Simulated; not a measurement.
# An interface of W on Ge, part 2 of 4

This session takes Ge and sets out to strain W to the base's plane, then build the interface, and read its line-up and energy.

DFT PBE, scalar-relativistic, plane waves, PAW.

### Step 4. W strained to the base's plane

The COD cell was measured well above room temperature, so it is larger than a cold one.

The (110) plane of W is fitted to the (110) plane of Ge, a strain of +4.5 % along x and +4.5 % along y; the third vector and the atoms relax.

Input file input.yaml:

```yaml
crystal:
  lattice:
    - [5.7610695454, 0.0, 0.0]
    - [0.0, 8.1473826848, 0.0]
    - [-0.9601782576, -1.3578971141, 2.1358084156]
  atoms:
    - { symbol: W, position: [0.0, 0.0, 0.0] }
    - { symbol: W, position: [0.5, 0.0, 0.0] }
    - { symbol: W, position: [0.3333333333, 0.3333333333, 0.0] }
    - { symbol: W, position: [0.1666666667, 0.6666666667, 0.0] }
    - { symbol: W, position: [0.8333333333, 0.3333333333, 0.0] }
    - { symbol: W, position: [0.6666666667, 0.6666666667, 0.0] }
basis:
  ecutwfc: 420
kpoints:
  mp_grid: { grid: [6, 5, 16] }
hamiltonian:
  xc: pbe
scf:
  occupations: { method: gaussian, width: 0.1 }
output:
  forces: true
  stress: true
  eigenvalues: true
relax:
  adjacent_minimum: "off"
  f_tol: 0.01
  max_steps: 50
  cell: { fix: [a, b, gamma], stress_tol: 0.1 }
```

On the command line:

```console
dft run input.yaml --threads 8 --pin off --max-ram 20480MiB --backend cpu --events-out ev --progress --plain --runs-dir out
```

Standard output:

```text
Warning: RAYON_NUM_THREADS=8 ignored (pool sized by the plan → 8); use --threads N
Engine: dft, aarch64-unknown-linux-gnu
Pseudopotentials: kind: paw
Pseudopotential: W, paw, valence charge 14, recommended cutoff 420 eV (normal), W.paw
Functional definition: PBE
  parameter kappa = 0.804
  parameter beta = 0.06672455060314922
  exchange = pbe_x(kappa = kappa, mu = beta*pi^2/3)
  correlation = pbe_c(beta = beta)
Crystal: 6 atoms, lattice volume = 100.250 Å³
Basis set: ecut = 420 eV, 1949 PW (Γ), exchange–correlation on 80×120×40 points (8 copies of the dense FFT grid, shifted against one another)
Bands: 51, of which v1, the nominal top of the filled ones, is band 42 counted from 1 (41 counted from 0)
Symmetry: 12 space group operations
Space group: Fmmm (ITA 69), of the structure as read, at distance tolerance 4.6e-5 Å
k-points: 242 of 480
Non-local potential: W, projectors of the file, l = 0: 3, l = 1: 2, l = 2: 2, l = 3: 1
PAW form: soft (Blöchl's): semilocal exchange-correlation on the pseudo side does not see the compensation charge
PAW one-centre angular grid: W, 590 points (default); XC on 64 Gauss nodes
Initial density: superposition of atomic densities (neutral atoms: chi_scale 0, normalization atom), corrected by the library's trained network
Initial wavefunctions: pseudopotential atomic-orbital guess
Functional: x = pbe(κ = 0.804, μ = 0.2195149727645171), c = pbe(β = 0.06672455060314922)
SCF iter   1: F=—  HF=-62308.375183 eV  |F-HF|=—  |Δ(HF+E_count)|=         —  Δρ=2.75e-3  dr2=2.47e-3  ethr=1.77e-3  ⟨swp⟩=4.3  Hψ=44694  notcnv=0
preconditioner: auto → Kerker (q_TF=auto, 2.649 Å⁻¹)  [metal: Δε(μ)=0.005 eV  Ē_g=4.972 eV  σ=0.100 eV  W_gap=0.03  n_scr=26 (ndim 8)  ℏωp=22.3 eV  f_vac=0.000  D(μ)=2.96/eV (n_scr^D=12)]
SCF iter   2: F=—  HF=-62308.374508 eV  |F-HF|=—  |Δ(HF+E_count)|=   6.75e-4  Δρ=1.55e-3  dr2=8.33e-4  ethr=2.94e-6  ⟨swp⟩=2.0  Hψ=22956  notcnv=0
SCF iter   3: F=—  HF=-62308.374614 eV  |F-HF|=—  |Δ(HF+E_count)|=   1.06e-4  Δρ=1.32e-4  dr2=1.05e-5  ethr=9.91e-7  ⟨swp⟩=2.5  Hψ=19396  notcnv=0
SCF iter   4: F=—  HF=-62308.374567 eV  |F-HF|=—  |Δ(HF+E_count)|=   4.69e-5  Δρ=3.04e-5  dr2=6.79e-7  ethr=1.25e-8  ⟨swp⟩=2.3  Hψ=17725  notcnv=0
iter 5 did not close the SCF: its close was put off for the readings that it lacked (scf_convergence_deferred on its scf_iter line)
SCF iter   5: F=-62308.374567 eV  HF=-62308.374567 eV  |F-HF|=3.35e-9  |Δ(HF+E_count)|=   2.48e-8  Δρ=6.13e-6  dr2=2.09e-8  ethr=8.09e-10  ⟨swp⟩=2.1  Hψ=15130  notcnv=0
SCF iter   6: F=-62308.374567 eV  HF=-62308.374567 eV  |F-HF|=2.04e-10  |Δ(HF+E_count)|=  2.33e-10  Δρ=1.11e-6  dr2=7.52e-10  ethr=2.49e-11  ⟨swp⟩=5.9  Hψ=42415  notcnv=0
SCF 1 converged in 6 iterations: F = -62308.374567 eV  dr2 = 7.52e-10
relax step   1: F+E_penalty+E_count = -62308.37456701 eV  Δ(F+E_penalty+E_count) = +0.000e0 eV  max|allowed force component| = 5.429e-26 eV/Å  Δτ_max = 0.0000 Å  P = -8.111 GPa  Ω = 100.250 Å³  fix = [a, b, gamma]  reactions: a -15.282, b -16.092 GPa; gamma -0.145 GPa/rad  (6 SCF iters, dr2 threshold 1.00e-7 eV, accepted)
Crystal: 6 atoms, lattice volume = 104.629 Å³
Basis set: ecut = 420 eV, 2065 PW (Γ), exchange–correlation on 80×120×40 points (8 copies of the dense FFT grid, shifted against one another)
Initial density: handed on by an earlier stage of this run
Initial wavefunctions: those handed on with the density
iter 1 solved again at ethr=2.51e-5 eV; its pass at ethr=3.10e-3 eV (dr2=2.11e-2 eV) is discarded
SCF iter   1: F=—  HF=-62308.304824 eV  |F-HF|=—  |Δ(HF+E_count)|=         —  Δρ=6.07e-3  dr2=2.23e-2  ethr=2.51e-5  ⟨swp⟩=2.1  Hψ=62549  notcnv=0
preconditioner: auto → Kerker (q_TF=auto, 2.630 Å⁻¹)  [metal: Δε(μ)=0.006 eV  Ē_g=4.766 eV  σ=0.100 eV  W_gap=0.03  n_scr=28 (ndim 8)  ℏωp=21.8 eV  f_vac=0.000  D(μ)=2.51/eV (n_scr^D=12)]
SCF iter   2: F=—  HF=-62308.301676 eV  |F-HF|=—  |Δ(HF+E_count)|=   3.15e-3  Δρ=3.56e-3  dr2=8.07e-3  ethr=2.51e-5  ⟨swp⟩=1.0  Hψ=12343  notcnv=0
SCF iter   3: F=—  HF=-62308.299923 eV  |F-HF|=—  |Δ(HF+E_count)|=   1.75e-3  Δρ=3.10e-4  dr2=4.34e-5  ethr=9.61e-6  ⟨swp⟩=2.0  Hψ=15872  notcnv=0
SCF iter   4: F=—  HF=-62308.299930 eV  |F-HF|=—  |Δ(HF+E_count)|=   7.75e-6  Δρ=3.79e-5  dr2=6.72e-7  ethr=5.17e-8  ⟨swp⟩=2.9  Hψ=24067  notcnv=0
SCF iter   5: F=-62308.299931 eV  HF=-62308.299931 eV  |F-HF|=8.09e-9  |Δ(HF+E_count)|=   2.26e-7  Δρ=6.19e-6  dr2=1.63e-8  ethr=7.14e-10  ⟨swp⟩=6.8  Hψ=46223  notcnv=0
the search or the solves at the SCF's close seem to have found levels that the self-consistency loop had missed (the run counts 18). By its estimate they hold under 1e-12 electrons; where the run keeps them, the occupations were computed again with them
SCF 2 converged in 5 iterations: F = -62308.299931 eV  dr2 = 1.63e-8
relax step   2: F+E_penalty+E_count = -62308.29993072 eV  Δ(F+E_penalty+E_count) = +7.464e-2 eV  max|allowed force component| = 2.760e-26 eV/Å  Δτ_max = 0.0000 Å  P = -19.480 GPa  Ω = 104.629 Å³  energy of the carried Pulay correction = -1.832e-3 eV  fix = [a, b, gamma]  (5 SCF iters, dr2 threshold 6.00e-7 eV, rejected (line search))
Crystal: 6 atoms, lattice volume = 101.899 Å³
Basis set: ecut = 420 eV, 2023 PW (Γ), exchange–correlation on 80×120×40 points (8 copies of the dense FFT grid, shifted against one another)
iter 1 solved again at ethr=9.17e-6 eV; its pass at ethr=3.10e-3 eV (dr2=7.71e-3 eV) is discarded
SCF iter   1: F=—  HF=-62308.408270 eV  |F-HF|=—  |Δ(HF+E_count)|=         —  Δρ=3.74e-3  dr2=8.07e-3  ethr=9.17e-6  ⟨swp⟩=1.8  Hψ=62870  notcnv=0
preconditioner: auto → Kerker (q_TF=auto, 2.642 Å⁻¹)  [metal: Δε(μ)=0.003 eV  Ē_g=4.891 eV  σ=0.100 eV  W_gap=0.02  n_scr=26 (ndim 8)  ℏωp=22.1 eV  f_vac=0.000  D(μ)=2.96/eV (n_scr^D=12)]
SCF iter   2: F=—  HF=-62308.407084 eV  |F-HF|=—  |Δ(HF+E_count)|=   1.19e-3  Δρ=2.19e-3  dr2=2.94e-3  ethr=9.17e-6  ⟨swp⟩=1.0  Hψ=12342  notcnv=0
SCF iter   3: F=—  HF=-62308.406412 eV  |F-HF|=—  |Δ(HF+E_count)|=   6.72e-4  Δρ=1.86e-4  dr2=1.55e-5  ethr=3.50e-6  ⟨swp⟩=2.0  Hψ=15895  notcnv=0
SCF iter   4: F=—  HF=-62308.406413 eV  |F-HF|=—  |Δ(HF+E_count)|=   9.79e-7  Δρ=2.32e-5  dr2=2.19e-7  ethr=1.84e-8  ⟨swp⟩=2.8  Hψ=23370  notcnv=0
SCF iter   5: F=—  HF=-62308.406412 eV  |F-HF|=—  |Δ(HF+E_count)|=   1.27e-6  Δρ=3.65e-6  dr2=5.57e-9  ethr=2.61e-10  ⟨swp⟩=1.5  Hψ=14549  notcnv=0
SCF iter   6: F=-62308.406412 eV  HF=-62308.406412 eV  |F-HF|=1.46e-11  |Δ(HF+E_count)|=   3.03e-9  Δρ=5.24e-7  dr2=1.31e-10  ethr=1.00e-12  ⟨swp⟩=6.5  Hψ=47664  notcnv=0
the search or the solves at the SCF's close seem to have found levels that the self-consistency loop had missed (the run counts 16). By its estimate they hold under 1e-12 electrons; where the run keeps them, the occupations were computed again with them
SCF 3 converged in 6 iterations: F = -62308.406412 eV  dr2 = 1.31e-10
relax step   3: F+E_penalty+E_count = -62308.40641156 eV  Δ(F+E_penalty+E_count) = -3.184e-2 eV  max|allowed force component| = 1.459e-26 eV/Å  Δτ_max = 0.0000 Å  P = -12.782 GPa  Ω = 101.899 Å³  energy of the carried Pulay correction = -6.992e-4 eV  fix = [a, b, gamma]  reactions: a -18.497, b -19.309 GPa; gamma +0.236 GPa/rad  (6 SCF iters, accepted)
Crystal: 6 atoms, lattice volume = 101.783 Å³
Basis set: ecut = 420 eV, 2021 PW (Γ), exchange–correlation on 80×120×40 points (8 copies of the dense FFT grid, shifted against one another)
iter 1 solved again at ethr=3.63e-8 eV; its pass at ethr=3.10e-3 eV (dr2=3.05e-5 eV) is discarded
SCF iter   1: F=—  HF=-62308.406611 eV  |F-HF|=—  |Δ(HF+E_count)|=         —  Δρ=2.77e-4  dr2=3.49e-5  ethr=3.63e-8  ⟨swp⟩=3.3  Hψ=57811  notcnv=0
preconditioner: auto → Kerker (q_TF=auto, 2.642 Å⁻¹)  [metal: Δε(μ)=0.003 eV  Ē_g=4.897 eV  σ=0.100 eV  W_gap=0.01  n_scr=26 (ndim 8)  ℏωp=22.1 eV  f_vac=0.000  D(μ)=2.96/eV (n_scr^D=12)]
SCF iter   2: F=—  HF=-62308.406602 eV  |F-HF|=—  |Δ(HF+E_count)|=   8.29e-6  Δρ=1.61e-4  dr2=1.26e-5  ethr=3.63e-8  ⟨swp⟩=1.0  Hψ=12342  notcnv=0
SCF iter   3: F=-62308.406600 eV  HF=-62308.406600 eV  |F-HF|=1.69e-8  |Δ(HF+E_count)|=   1.96e-6  Δρ=1.51e-5  dr2=1.37e-7  ethr=7.14e-10  ⟨swp⟩=4.7  Hψ=47996  notcnv=0
SCF 4 converged in 3 iterations: F = -62308.406600 eV  dr2 = 1.37e-7
relax step   4: F+E_penalty+E_count = -62308.40660047 eV  Δ(F+E_penalty+E_count) = -1.889e-4 eV  max|allowed force component| = 2.050e-26 eV/Å  Δτ_max = 0.0000 Å  P = -12.471 GPa  Ω = 101.783 Å³  energy of the carried Pulay correction = -6.502e-4 eV  fix = [a, b, gamma]  reactions: a -18.278, b -19.089 GPa; gamma +0.209 GPa/rad  (3 SCF iters, dr2 threshold 6.00e-7 eV, accepted)
Crystal: 6 atoms, lattice volume = 101.772 Å³
iter 1 solved again at ethr=8.75e-9 eV; its pass at ethr=3.10e-3 eV (dr2=7.35e-6 eV) is discarded
SCF iter   1: F=—  HF=-62308.406714 eV  |F-HF|=—  |Δ(HF+E_count)|=         —  Δρ=1.49e-4  dr2=8.51e-6  ethr=8.75e-9  ⟨swp⟩=3.3  Hψ=57712  notcnv=0
preconditioner: auto → Kerker (q_TF=auto, 2.642 Å⁻¹)  [metal: Δε(μ)=0.002 eV  Ē_g=4.898 eV  σ=0.100 eV  W_gap=0.01  n_scr=26 (ndim 8)  ℏωp=22.1 eV  f_vac=0.000  D(μ)=2.96/eV (n_scr^D=12)]
SCF iter   2: F=—  HF=-62308.406708 eV  |F-HF|=—  |Δ(HF+E_count)|=   5.25e-6  Δρ=8.51e-5  dr2=2.95e-6  ethr=8.75e-9  ⟨swp⟩=1.0  Hψ=12342  notcnv=0
SCF iter   3: F=-62308.406708 eV  HF=-62308.406708 eV  |F-HF|=5.56e-9  |Δ(HF+E_count)|=   3.78e-7  Δρ=8.01e-6  dr2=4.08e-8  ethr=1.54e-10  ⟨swp⟩=4.1  Hψ=44818  notcnv=0
the search or the solves at the SCF's close seem to have found levels that the self-consistency loop had missed (the run counts 3). By its estimate they hold under 1e-12 electrons; where the run keeps them, the occupations were computed again with them
SCF 5 converged in 3 iterations: F = -62308.406708 eV  dr2 = 4.08e-8
relax step   5: F+E_penalty+E_count = -62308.40670800 eV  Δ(F+E_penalty+E_count) = -1.075e-4 eV  max|allowed force component| = 4.937e-26 eV/Å  Δτ_max = 0.0000 Å  P = -12.443 GPa  Ω = 101.772 Å³  energy of the carried Pulay correction = -6.457e-4 eV  fix = [a, b, gamma]  reactions: a -18.256, b -19.075 GPa; gamma +0.210 GPa/rad  (3 SCF iters, dr2 threshold 1.29e-7 eV, accepted)
Initial wavefunctions: pseudopotential atomic-orbital guess (no wavefunctions were taken with the density)
iter 1 solved again at ethr=5.92e-9 eV; its pass at ethr=3.10e-3 eV (dr2=4.98e-6 eV) is discarded
SCF iter   1: F=—  HF=-62308.407318 eV  |F-HF|=—  |Δ(HF+E_count)|=         —  Δρ=1.56e-4  dr2=8.45e-7  ethr=5.92e-9  ⟨swp⟩=4.2  Hψ=82558  notcnv=0
SCF iter   2: F=—  HF=-62308.407340 eV  |F-HF|=—  |Δ(HF+E_count)|=   2.19e-5  Δρ=7.98e-5  dr2=2.31e-7  ethr=1.01e-9  ⟨swp⟩=1.0  Hψ=12342  notcnv=0
SCF iter   3: F=—  HF=-62308.407349 eV  |F-HF|=—  |Δ(HF+E_count)|=   8.97e-6  Δρ=1.72e-6  dr2=1.37e-9  ethr=2.75e-10  ⟨swp⟩=2.0  Hψ=22479  notcnv=0
SCF iter   4: F=-62308.407349 eV  HF=-62308.407349 eV  |F-HF|=3.64e-11  |Δ(HF+E_count)|=  5.82e-10  Δρ=2.66e-7  dr2=4.78e-11  ethr=1.00e-12  ⟨swp⟩=6.3  Hψ=43673  notcnv=0
SCF 6 converged in 4 iterations: F = -62308.407349 eV  dr2 = 4.78e-11
relax step   6: F+E_penalty+E_count = -62308.40734870 eV  Δ(F+E_penalty+E_count) = -6.407e-4 eV  max|allowed force component| = 1.618e-26 eV/Å  Δτ_max = 0.0000 Å  P = -12.445 GPa  Ω = 101.772 Å³  fix = [a, b, gamma]  reactions: a -18.259, b -19.078 GPa; gamma +0.210 GPa/rad  stress off target by 4.40e-3 GPa on what of the cell is left free  SCF on the basis re-selected at this cell (its energy is not comparable with the rows above)  (4 SCF iters)
basis re-selected at this cell: Δ(F+E_penalty+E_count) = -6.407e-4 eV, ΔP = -0.002 GPa vs the last step (what re-selecting the basis moved, of the pressure what is left beyond the Pulay correction that the steps carried, after the strain that the cell walked since its last selection, with what the two solves' SCF thresholds leave and, on support functions, any second-order correction that the steps lacked; it is no measure of the basis error at this ecutwfc). This SCF's stress stands 4.40e-3 GPa from its target on what of the cell is left free (relax.cell.stress_tol is 1.00e-1 GPa) and its largest allowed force component is 1.62e-26 eV/Å (relax.f_tol is 1.00e-2 eV/Å): within both
SCF converged after 4 iterations
Free energy (F): -62308.407349 eV
Harris-Foulkes:  -62308.407349 eV  (|F-HF|=3.64e-11)
Internal energy: -62308.392539 eV  (E = F + TS)
E sigma→0 (E₀):  -62308.399944 eV
Entropy (-TS):   -0.014809 eV (-2.468 meV/atom)
Fermi energy:    20.956937 eV
--- Per-component energies (eV) ---
  E_band       = -625.762412
  E_kinetic    = 2683.447686
  E_local      = -3885.010624  (includes V_loc(G=0)·N_el)
  E_nonlocal   = 1.060245
  E_hartree    = 1374.047274
  E_xc         = -1596.006865
  E_vxc        = -1425.270866  (∫ρ·V_xc dr)
  E_paw        = -51373.327986  (= ΣΔE_a)
  E_vpaw       = -748.083070  (= ΣTr[D̂ρ^β])
  E_aug_tail   = -0.000346  (compensation charges beyond the density's cutoff)
  E_ewald      = -9512.601923
  E_smearing   = -0.014809  (= −TS)
  E_closure    = 0.000000  (closes the sum)
  Σ components = -62308.407349   (vs F -62308.407349, Δ=0.00e0)
--- Forces (eV/Å), atoms counted from 1 ---
  atom   1  W      0.00000000     0.00000000    -0.00000000
  atom   2  W      0.00000000     0.00000000     0.00000000
  atom   3  W      0.00000000     0.00000000    -0.00000000
  atom   4  W      0.00000000     0.00000000     0.00000000
  atom   5  W     -0.00000000    -0.00000000     0.00000000
  atom   6  W      0.00000000     0.00000000    -0.00000000
  max |Σ_I F_I| component: 2.39e-26 eV/Å
--- Stress (GPa, compression-positive) ---
      -18.259028      -0.210057      -0.002407
       -0.210057     -19.077719      -0.001444
       -0.002407      -0.001444       0.001542
  P = ⅓ Tr σ = -12.4451 GPa (-124.451 kbar)
--- Band table (eV; the first three rows and the last of 242) ---
  k-point 0: bands = ["-53.2553", "-53.1790", "-53.1787", "-53.1787", "-53.1595", "-53.1595", "-17.9157", "-17.8303", "-17.8303", "-17.7498", "-17.7498", "-17.3820", "-17.3820", "-17.2138", "-17.2138", "-17.1915", "-17.0436", "-16.9443", "-16.9443", "-16.9367", "-16.9004", "-16.9004", "-16.8805", "-16.8358", "11.6964", "14.8141", "14.8141", "15.0024", "15.8399", "15.8399", "17.1586", "17.8467", "17.8467", "18.2320", "18.2320", "19.0084", "19.4675", "19.4675", "19.5513", "19.5513", "19.9417", "20.3351", "21.0042", "22.5993", "22.5993", "22.7344", "22.7344", "22.7392", "23.4027", "23.4027", "23.5706"]
  k-point 1: bands = ["-53.2502", "-53.1886", "-53.1750", "-53.1672", "-53.1662", "-53.1498", "-17.9068", "-17.9015", "-17.8546", "-17.7470", "-17.6239", "-17.3794", "-17.3486", "-17.2329", "-17.2138", "-17.1885", "-17.0434", "-16.9904", "-16.9636", "-16.9566", "-16.9338", "-16.9291", "-16.9165", "-16.8849", "11.8934", "14.6520", "15.1412", "15.1934", "15.7762", "16.0917", "17.3536", "17.8067", "18.0977", "18.1454", "18.4218", "18.8829", "19.1274", "19.2029", "19.5691", "19.6333", "19.9851", "20.1889", "20.5178", "22.2984", "22.3276", "22.4725", "22.7232", "23.1082", "23.2042", "23.2700", "23.3923"]
  k-point 2: bands = ["-53.2356", "-53.1944", "-53.1717", "-53.1636", "-53.1530", "-53.1395", "-17.9429", "-17.9114", "-17.8608", "-17.6963", "-17.5245", "-17.3657", "-17.2769", "-17.2621", "-17.2608", "-17.1390", "-17.0876", "-17.0439", "-17.0428", "-17.0235", "-17.0177", "-17.0150", "-17.0124", "-17.0094", "12.4585", "14.6071", "15.6196", "15.7212", "15.8776", "16.4894", "17.8505", "17.9308", "18.1042", "18.1422", "18.5550", "18.5991", "18.8854", "19.2213", "19.4378", "19.5331", "19.7785", "19.7987", "20.0612", "21.6263", "21.8556", "22.3307", "22.3430", "22.6086", "22.6942", "23.1522", "23.4114"]
  k-point 241: bands = ["-53.2136", "-53.2058", "-53.2044", "-53.1660", "-53.1648", "-53.1427", "-17.8850", "-17.8380", "-17.7279", "-17.5307", "-17.4828", "-17.4507", "-17.4434", "-17.4070", "-17.2394", "-17.1429", "-17.1157", "-17.0889", "-17.0139", "-16.9753", "-16.9427", "-16.9299", "-16.9216", "-16.9180", "13.9436", "13.9656", "14.3672", "15.6530", "16.4877", "16.5261", "17.9209", "17.9562", "17.9947", "18.1844", "18.3693", "18.5253", "18.6446", "18.8414", "18.8794", "18.9623", "19.0025", "19.2112", "21.8086", "22.1745", "22.2507", "22.3718", "22.4810", "22.6712", "22.7665", "22.8548", "23.3801"]
--- Relaxed structure (5 steps of the walk, 4 accepted, 1 SCFs on fresh bases) ---
  F+E_penalty+E_count = -62308.40734870 eV   max|allowed force component| = 1.618e-26 eV/Å   (the final SCF, on the basis selected at the relaxed cell)
  cell:  # Å, volume = 101.7721 Å³
    - [5.761069423788582, -1.4466611922328282e-7, 0.0011837329287096435]
    - [-2.0458878781945888e-7, 8.14738244142594, 0.001991412331168083]
    - [-0.9597393564651707, -1.3573750075169357, 2.1677121122704395]
  atoms:
    - { symbol: W, position: [1.857226460787051e-36, -8.207858903964969e-37, 8.156630584998156e-56] }
    - { symbol: W, position: [0.5, 0.0, 0.0] }
    - { symbol: W, position: [0.3333333333333333, 0.3333333333333334, 0.0] }
    - { symbol: W, position: [0.16666666666666663, 0.6666666666666669, -1.0842021724855044e-19] }
    - { symbol: W, position: [0.8333333333333334, 0.3333333333333334, 1.0842021724855044e-19] }
    - { symbol: W, position: [0.6666666666666666, 0.6666666666666669, 0.0] }
```

Run time: 44 s. Hardware: 8 threads of Arm Neoverse V2, shared host; peak memory 1.2 GiB.

Step by step:

| step | E - E(step 1) (eV/cell) | largest force component (eV/Å) | pressure (GPa) | volume (Å³) |
| --- | --- | --- | --- | --- |
| 1 | 0.0000 | 0.0000 | -8.11 | 100.25 |
| 2 | 0.0746 | 0.0000 | -19.48 | 104.63 |
| 3 | -0.0318 | 0.0000 | -12.78 | 101.90 |
| 4 | -0.0320 | 0.0000 | -12.47 | 101.78 |
| 5 | -0.0321 | 0.0000 | -12.44 | 101.77 |
| 6 | -0.0328 | 0.0000 | -12.45 | 101.77 |

Step 1 is the start. Step 6 repeats the geometry before it on a plane-wave basis chosen anew for that cell, so its energy need not be comparable with the rows above. Step 2 was tried and not accepted.

|  | before | after | change |
| --- | --- | --- | --- |
| a (Å) | 5.761 | 5.761 | 0.0 % |
| b (Å) | 8.147 | 8.147 | 0.0 % |
| c (Å) | 2.707 | 2.732 | +0.9 % |
| α (°) | 120.11 | 119.78 | -0.3 % |
| β (°) | 110.78 | 110.56 | -0.2 % |
| volume (Å³/atom) | 16.71 | 16.96 | +1.5 % |
| shortest distance (Å) | 2.707 | 2.732 | +0.9 % |
| space group (0.01 Å) | Fmmm | Fmmm | same |

The pressure that remains comes from the held plane.

### Step 5. Single point of the strained film

Edit input.yaml of step 4 so:

```diff
@@ -2,5 +2,5 @@
   lattice:
-    - [5.7610695454, 0.0, 0.0]
-    - [0.0, 8.1473826848, 0.0]
-    - [-0.9601782576, -1.3578971141, 2.1358084156]
+    - [5.7610694238, -1.447e-07, 0.0011837329]
+    - [-2.046e-07, 8.1473824414, 0.0019914123]
+    - [-0.9597393565, -1.3573750075, 2.1677121123]
   atoms:
@@ -24,6 +24 @@
   eigenvalues: true
-relax:
-  adjacent_minimum: "off"
-  f_tol: 0.01
-  max_steps: 50
-  cell: { fix: [a, b, gamma], stress_tol: 0.1 }
```

On the command line:

```console
dft run input.yaml --threads 8 --pin off --max-ram 20480MiB --backend cpu --events-out ev --progress --plain --runs-dir out
```

Standard output (excerpt; [...] marks lines left out):

```text
Warning: RAYON_NUM_THREADS=8 ignored (pool sized by the plan → 8); use --threads N
[...]
Pseudopotentials: kind: paw
Pseudopotential: W, paw, valence charge 14, recommended cutoff 420 eV (normal), W.paw
Functional definition: PBE
[...]
Crystal: 6 atoms, lattice volume = 101.772 Å³
Basis set: ecut = 420 eV, 2023 PW (Γ), exchange–correlation on 80×120×40 points (8 copies of the dense FFT grid, shifted against one another)
[...]
  atom   3  W      0.00000000    -0.00000000    -0.00000000
  atom   4  W      0.00000000     0.00000000     0.00000000
  atom   5  W     -0.00000000     0.00000000     0.00000000
  atom   6  W      0.00000000    -0.00000000    -0.00000000
[...]
--- Stress (GPa, compression-positive) ---
      -18.259062      -0.210070      -0.002405
       -0.210070     -19.077759      -0.001450
       -0.002405      -0.001450       0.001498
  P = ⅓ Tr σ = -12.4451 GPa (-124.451 kbar)
--- Band table (eV; the first three rows and the last of 242) ---
[...]
```

Wall time 6.8 s (8 threads of Arm Neoverse V2, shared host); peak memory 1.1 GiB.

### Step 6. Building the stack

18 atoms of W (110) lie on 16 atoms of Ge (110), repeated as a superlattice. The planes that meet are Ge and W at one interface, Ge and W at the other. The film is shifted by (0, 0) of the plane's vectors.

The stack as built. Its planes from the bottom up:

```csv
plane,atoms per cell,height over the lowest (Å)
1,Ge4,0.00
2,Ge4,2.04
3,Ge4,4.07
4,Ge4,6.11
5,W6,8.99
6,W6,11.16
7,W6,13.33
```

(Continued in part 3 of 4.)
